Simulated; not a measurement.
# GeH2 (singlet): one geometry, many settings at distance Ge1–H3 = 1.276 Å

What do other methods and options give for GeH2 (singlet) at this geometry, and how long do they take?

The runs use an electronic-structure code, Gaussian basis; the settings change from run to run.

17 further runs of the same task are left out: 1 for a mislabelled method, 13 that didn't finish, 3 set aside as unsound or not needed.

## Step 1: The geometry

The geometry derives from a PBE0/def2-TZVP stationary point (not a proven minimum). One bond is set to the value named and the two fragments are kept rigid. No spin-orbit coupling is included. The filled d shell of Ge may be among the frozen orbitals whatever the setting's name suggests; the logs give the count.

3 atoms, charge 0, spin multiplicity 1.

Atoms are counted from 1 here; the program's logs count them from 0.

Bond lengths: Ge1–H2 1.594 Å, Ge1–H3 1.276 Å. Angles: H2–Ge1–H3 90.6°.

Geometry (Å):

```xyz
3

Ge    0.0000   -0.0272    0.0031
H     0.0000    1.0936   -1.1304
H     0.0000    0.8699    0.9104
```

## Step 2: CCSD on RHF/def2-SVPD

File in.yaml:

```yaml
crystal:
  periodic: [false, false, false]
  atoms:
    - {symbol: Ge, position_ang: [0.000000, -0.027246, 0.003054]}
    - {symbol: H, position_ang: [0.000000, 1.093604, -1.130434]}
    - {symbol: H, position_ang: [0.000000, 0.869945, 0.910371]}
basis:
  gaussian: {orbitals: def2-SVPD}
magnetization: {spin_polarized: false}
correlation: {method: ccsd, electrons: valence}
scf: {lower_state_search: light}
```

Run with:

```console
$ dft run in.yaml --threads 1 --pin off --events-out ev --progress --plain --max-ram 2393MiB
```

What it wrote:

```text
Functional definition: HF
  name "HF"
  cite "Fock, Z. Phys. 61, 126 (1930) doi:10.1007/BF01340294"
  parent pbe
  exchange = exact_x
  correlation = 0
529 factors; integrals over basis functions are off by at most 1.0e-3 eV
mean field evaluation 1: about -56495.1684 eV, gradient 7.6e0 eV
mean field evaluation 2: about -56495.1811 eV, gradient 7.7e0 eV
mean field evaluation 4: about -56495.4743 eV, gradient 1.3e0 eV
mean field evaluation 8: about -56495.4778 eV, gradient 5.7e-4 eV
mean field evaluation 16: about -56495.4777 eV, gradient 4.4e-2 eV
mean field -56495.47775776 eV, -2076.1705135874 hartree, gradient 3.5e-6 eV, S^2 0.000000; 0 other end points of the search recorded, 0 dependent functions left out; unrestricted orbitals would lower it
9 core orbitals not correlated: weight in the atoms' cores, before any rotation towards them, 1.000 or more for the frozen orbitals, at most 0.000 for the correlated occupied ones
reference -56495.47775776 eV, -2076.1705135874 hartree; 8, 8 occupied and 37, 37 virtual orbitals, 529 factors
second order -6.10493156 eV of doubles, -0.00000000 eV of singles
cycle   1  -6.15618849 eV  change   -5.1e-2 eV  update   7.1e-2
cycle   2  -6.44961565 eV  change   -2.9e-1 eV  update   2.7e-2
cycle   3  -6.47890667 eV  change   -2.9e-2 eV  update   1.3e-2
cycle   4  -6.47722318 eV  change    1.7e-3 eV  update   4.7e-3
cycle   5  -6.47966843 eV  change   -2.4e-3 eV  update   1.4e-3
cycle   6  -6.47929884 eV  change    3.7e-4 eV  update   5.5e-4
cycle   7  -6.47921430 eV  change    8.5e-5 eV  update   1.8e-4
cycle   8  -6.47932193 eV  change   -1.1e-4 eV  update   5.7e-5
cycle   9  -6.47931418 eV  change    7.7e-6 eV  update   1.7e-5
Total energy: -56501.95707194 eV, -2076.4086239916 hartree
```

Wall time 0.72 s (1 thread of Intel Xeon Platinum 8488C, shared host).

From the report: correlation -6.4793 eV; T1 0.010; largest double amplitude 0.10.

## Step 3: CASSCF(4,6)/cc-pVDZ

File in.yaml:

```yaml
crystal:
  periodic: [false, false, false]
  atoms:
    - {symbol: Ge, position_ang: [0.000000, -0.027246, 0.003054]}
    - {symbol: H, position_ang: [0.000000, 1.093604, -1.130434]}
    - {symbol: H, position_ang: [0.000000, 0.869945, 0.910371]}
basis:
  gaussian: {orbitals: cc-pVDZ}
hamiltonian: {pseudopotentials: {relativity: scalar}}
correlation: {active_space: {window: {electrons: 4, orbitals: 6}}}
scf: {lower_state_search: off}
output: {forces: true}
```

The command is unchanged.

What it wrote:

```text
Functional definition: HF
  name "HF"
  cite "Fock, Z. Phys. 61, 126 (1930) doi:10.1007/BF01340294"
  parent pbe
  exchange = exact_x
  correlation = 0
these checks for a lower state are left out or cut short: stability, starts, cluster_reference, orbital_swaps, neighbouring_geometries, increment
414 factors; integrals over basis functions are off by at most 1.3e-3 eV
mean field evaluation 1: about -56967.2900 eV, gradient 7.1e0 eV
mean field evaluation 2: about -56967.2915 eV, gradient 7.1e0 eV
mean field evaluation 4: about -56967.5620 eV, gradient 4.0e-1 eV
mean field evaluation 8: about -56967.5634 eV, gradient 9.8e-7 eV
mean field -56967.56344646 eV, -2093.5193426561 hartree, gradient 9.8e-6 eV, S^2 0.000000; 0 other end points of the search recorded, 0 dependent functions left out
reference -56967.56344646 eV, -2093.5193426561 hartree; 17, 17 occupied and 20, 20 virtual orbitals, 414 factors
state -56968.81222637 eV, -2093.5652344712 hartree
the calculation of the forces begins
Total energy: -56968.81222637 eV, -2093.5652344712 hartree
Relativity: scalar
Atom 0 at     0.000000    -0.027246     0.003054 Å, force    -0.000000    -6.229587    -6.336739 eV/Å
Atom 1 at     0.000000     1.093604    -1.130434 Å, force     0.000000     0.016452    -0.297912 eV/Å
Atom 2 at     0.000000     0.869945     0.910371 Å, force    -0.000000     6.213135     6.634651 eV/Å
Dipole moment:     0.000000     0.073751     0.115558 e Å
Checks for a lower state left out: stability, starts, cluster_reference, orbital_swaps, neighbouring_geometries, increment
```

Run time: 0.79 s. Hardware: 1 thread of Intel Xeon Platinum 8488C, shared host.

From the report: 225 determinants; active occupations 1.97, 1.92, 0.06, 0.03, 0.01, 0.01.

## Step 4: BCCD on UHF/6-31G*

File in.yaml:

```yaml
crystal:
  periodic: [false, false, false]
  atoms:
    - {symbol: Ge, position_ang: [0.000000, -0.027246, 0.003054]}
    - {symbol: H, position_ang: [0.000000, 1.093604, -1.130434]}
    - {symbol: H, position_ang: [0.000000, 0.869945, 0.910371]}
basis:
  gaussian: {orbitals: "6-31G*"}
magnetization: {spin_polarized: true, initial_magnetization: 0}
correlation: {method: bccd, electrons: valence}
scf: {lower_state_search: off}
```

The command is unchanged.

What it wrote:

```text
Functional definition: HF
  name "HF"
  cite "Fock, Z. Phys. 61, 126 (1930) doi:10.1007/BF01340294"
  parent pbe
  exchange = exact_x
  correlation = 0
these checks for a lower state are left out or cut short: stability, starts, cluster_reference, orbital_swaps, neighbouring_geometries, increment
374 factors; integrals over basis functions are off by at most 4.4e-4 eV
mean field evaluation 1: about -56494.4528 eV, gradient 4.9e0 eV
mean field evaluation 2: about -56494.4533 eV, gradient 4.9e0 eV
mean field evaluation 4: about -56494.7028 eV, gradient 8.4e-1 eV
mean field evaluation 8: about -56494.7047 eV, gradient 9.2e-7 eV
mean field -56494.70467686 eV, -2076.1421033883 hartree, gradient 9.4e-7 eV, S^2 0.000000; 0 other end points of the search recorded, 0 dependent functions left out
9 core orbitals not correlated: weight in the atoms' cores, before any rotation towards them, 1.000 or more for the frozen orbitals, at most 0.000 for the correlated occupied ones
reference -56494.70467686 eV, -2076.1421033883 hartree; 8, 8 occupied and 22, 22 virtual orbitals, 374 factors
second order -6.57889657 eV of doubles, -0.00000000 eV of singles
cycle   1  -6.38609239 eV  change    1.9e-1 eV  update   7.1e-2
cycle   2  -6.68741830 eV  change   -3.0e-1 eV  update   2.9e-2
cycle   3  -6.72389132 eV  change   -3.6e-2 eV  update   1.5e-2
cycle   4  -6.71691310 eV  change    7.0e-3 eV  update   5.1e-3
cycle   5  -6.72127132 eV  change   -4.4e-3 eV  update   1.8e-3
cycle   6  -6.72132338 eV  change   -5.2e-5 eV  update   6.7e-4
cycle   7  -6.72100604 eV  change    3.2e-4 eV  update   2.0e-4
cycle   8  -6.72114242 eV  change   -1.4e-4 eV  update   6.4e-5
cycle   9  -6.72115563 eV  change   -1.3e-5 eV  update   1.8e-5
Total energy: -56501.42583249 eV, -2076.3891013019 hartree
Checks for a lower state left out: stability, starts, cluster_reference, orbital_swaps, neighbouring_geometries, increment
```

Run time: 0.85 s. Hardware: 1 thread of Intel Xeon Platinum 8488C, shared host.

From the report: ⟨S²⟩ of the determinant 0.000 (pure singlet: 0.00); correlation -6.7212 eV; largest double amplitude 0.10.

## Step 5: MRCISD+Q(2,4)/cc-pVDZ

File in.yaml:

```yaml
crystal:
  periodic: [false, false, false]
  atoms:
    - {symbol: Ge, position_ang: [0.000000, -0.027246, 0.003054]}
    - {symbol: H, position_ang: [0.000000, 1.093604, -1.130434]}
    - {symbol: H, position_ang: [0.000000, 0.869945, 0.910371]}
basis:
  gaussian: {orbitals: cc-pVDZ}
correlation: {method: fic_mrcisd_q, electrons: outside_noble_gas, active_space: {window: {electrons: 2, orbitals: 4}}}
scf: {lower_state_search: full}
```

Launched as before.

What it wrote:

```text
Functional definition: HF
  name "HF"
  cite "Fock, Z. Phys. 61, 126 (1930) doi:10.1007/BF01340294"
  parent pbe
  exchange = exact_x
  correlation = 0
414 factors; integrals over basis functions are off by at most 1.3e-3 eV
mean field evaluation 1: about -56501.4852 eV, gradient 7.2e0 eV
mean field evaluation 2: about -56501.4868 eV, gradient 7.2e0 eV
mean field evaluation 4: about -56501.7596 eV, gradient 4.0e-1 eV
mean field evaluation 8: about -56501.7608 eV, gradient 1.1e-6 eV
mean field -56501.76077930 eV, -2076.4014103702 hartree, gradient 2.2e-6 eV, S^2 0.000000; 0 other end points of the search recorded, 0 dependent functions left out; unrestricted orbitals would lower it
reference -56501.76077930 eV, -2076.4014103702 hartree; 17, 17 occupied and 20, 20 virtual orbitals, 414 factors
state -56502.52159336 eV, -2076.4293697713 hartree
contracted CI cycle   1: correlation 0.00000000 eV, 0.0000000000 hartree, residual 1.11e1 eV
contracted CI cycle   2: correlation -2.08241663 eV, -0.0765273998 hartree, residual 1.87e0 eV
contracted CI cycle   3: correlation -2.15991234 eV, -0.0793753146 hartree, residual 6.14e-1 eV
contracted CI cycle   4: correlation -2.16913611 eV, -0.0797142818 hartree, residual 1.96e-1 eV
contracted CI cycle   5: correlation -2.17009438 eV, -0.0797494976 hartree, residual 5.83e-2 eV
contracted CI cycle   6: correlation -2.17017805 eV, -0.0797525723 hartree, residual 1.89e-2 eV
contracted CI cycle   7: correlation -2.17018634 eV, -0.0797528769 hartree, residual 5.42e-3 eV
contracted CI cycle   8: correlation -2.17018701 eV, -0.0797529016 hartree, residual 1.57e-3 eV
contracted CI cycle   9: correlation -2.17018707 eV, -0.0797529038 hartree, residual 4.98e-4 eV
state -56502.52159336 eV, -2076.4293697713 hartree; corrected -56504.79646273 eV, -2076.5129696786 hartree
Total energy: -56504.79646273 eV, -2076.5129696786 hartree
```

It took 1.1 s on 1 thread of Intel Xeon Platinum 8488C, shared host.

From the report: 10 determinants; active occupations 1.91, 0.06, 0.02, 0.01.

## Step 6: CCSDT(Q) on UHF/def2-mTZVP

File in.yaml:

```yaml
crystal:
  periodic: [false, false, false]
  atoms:
    - {symbol: Ge, position_ang: [0.000000, -0.027246, 0.003054]}
    - {symbol: H, position_ang: [0.000000, 1.093604, -1.130434]}
    - {symbol: H, position_ang: [0.000000, 0.869945, 0.910371]}
basis:
  gaussian: {orbitals: def2-mTZVP, fitting: {mean_field: def2-universal-jkfit}}
magnetization: {spin_polarized: true, initial_magnetization: 0}
hamiltonian: {pseudopotentials: {relativity: none}}
correlation: {method: ccsdt_q, electrons: outside_noble_gas}
```

The command is unchanged.

What it wrote:

```text
Functional definition: HF
  name "HF"
  cite "Fock, Z. Phys. 61, 126 (1930) doi:10.1007/BF01340294"
  parent pbe
  exchange = exact_x
  correlation = 0
302 factors; integrals over basis functions are off by at most 7.4e-1 eV
mean field evaluation 1: about -56502.1825 eV, gradient 5.5e0 eV
mean field evaluation 2: about -56502.4468 eV, gradient 1.9e0 eV
mean field evaluation 4: about -56502.4743 eV, gradient 1.2e-1 eV
mean field evaluation 8: about -56502.5123 eV, gradient 4.1e-1 eV
mean field evaluation 16: about -56502.4743 eV, gradient 1.2e-1 eV
mean field evaluation 32: about -56502.5227 eV, gradient 7.2e-2 eV
mean field evaluation 64: about -56501.2225 eV, gradient 4.7e0 eV
mean field -56502.52349358 eV, -2076.4294396032 hartree, gradient 3.1e-6 eV, S^2 0.296834; 6 other end points of the search recorded, 0 dependent functions left out
determinant -56502.52349358 eV, -2076.4294396032 hartree, with singles and doubles -56504.98384973 eV, -2076.5198560239 hartree
determinant -56500.99836995 eV, -2076.3733923433 hartree, with singles and doubles -56503.48870105 eV, -2076.4649103232 hartree
determinant -56502.47462490 eV, -2076.4276437122 hartree, with singles and doubles -56505.00577031 eV, -2076.5206615904 hartree
determinant -56502.52349358 eV, -2076.4294396032 hartree, with singles and doubles -56504.99040422 eV, -2076.5200968970 hartree
determinant -56502.47462490 eV, -2076.4276437122 hartree, with singles and doubles -56504.99759467 eV, -2076.5203611410 hartree
14 core orbitals not correlated: weight in the atoms' cores, before any rotation towards them, 0.999 or more for the frozen orbitals, at most 0.001 for the correlated occupied ones
reference -56502.47462490 eV, -2076.4276437122 hartree; 3, 3 occupied and 25, 25 virtual orbitals, 302 factors
second order -1.91225079 eV of doubles, -0.00000000 eV of singles
cycle   1  -2.31652506 eV  change   -4.0e-1 eV  update   6.1e-2
cycle   2  -2.56713409 eV  change   -2.5e-1 eV  update   2.8e-2
cycle   3  -2.58281465 eV  change   -1.6e-2 eV  update   9.1e-3
cycle   4  -2.58565885 eV  change   -2.8e-3 eV  update   4.1e-3
cycle   5  -2.58476924 eV  change    8.9e-4 eV  update   1.7e-3
cycle   6  -2.58466379 eV  change    1.1e-4 eV  update   6.7e-4
cycle   7  -2.58509632 eV  change   -4.3e-4 eV  update   2.3e-4
cycle   8  -2.58501989 eV  change    7.6e-5 eV  update   7.7e-5
cycle   9  -2.58498364 eV  change    3.6e-5 eV  update   2.7e-5
cycle  10  -2.58500879 eV  change   -2.5e-5 eV  update   1.0e-5
cycle  11  -2.58500865 eV  change    1.4e-7 eV  update   4.1e-6
cycle  12  -2.58500668 eV  change    2.0e-6 eV  update   1.7e-6
cycle  13  -2.58500530 eV  change    1.4e-6 eV  update   4.6e-7
cycle  14  -2.58500557 eV  change   -2.7e-7 eV  update   1.5e-7
perturbative correction -0.00167783 eV, -0.0000616591 hartree
Total energy: -56505.06130830 eV, -2076.5227025738 hartree
```

Wall time 3.9 s (1 thread of Intel Xeon Platinum 8488C, shared host).

From the report: ⟨S²⟩ of the determinant 0.000 (pure singlet: 0.00); correlation -2.5867 eV; T1 0.014; largest double amplitude 0.11.

(Continued in part 2 of 2.)
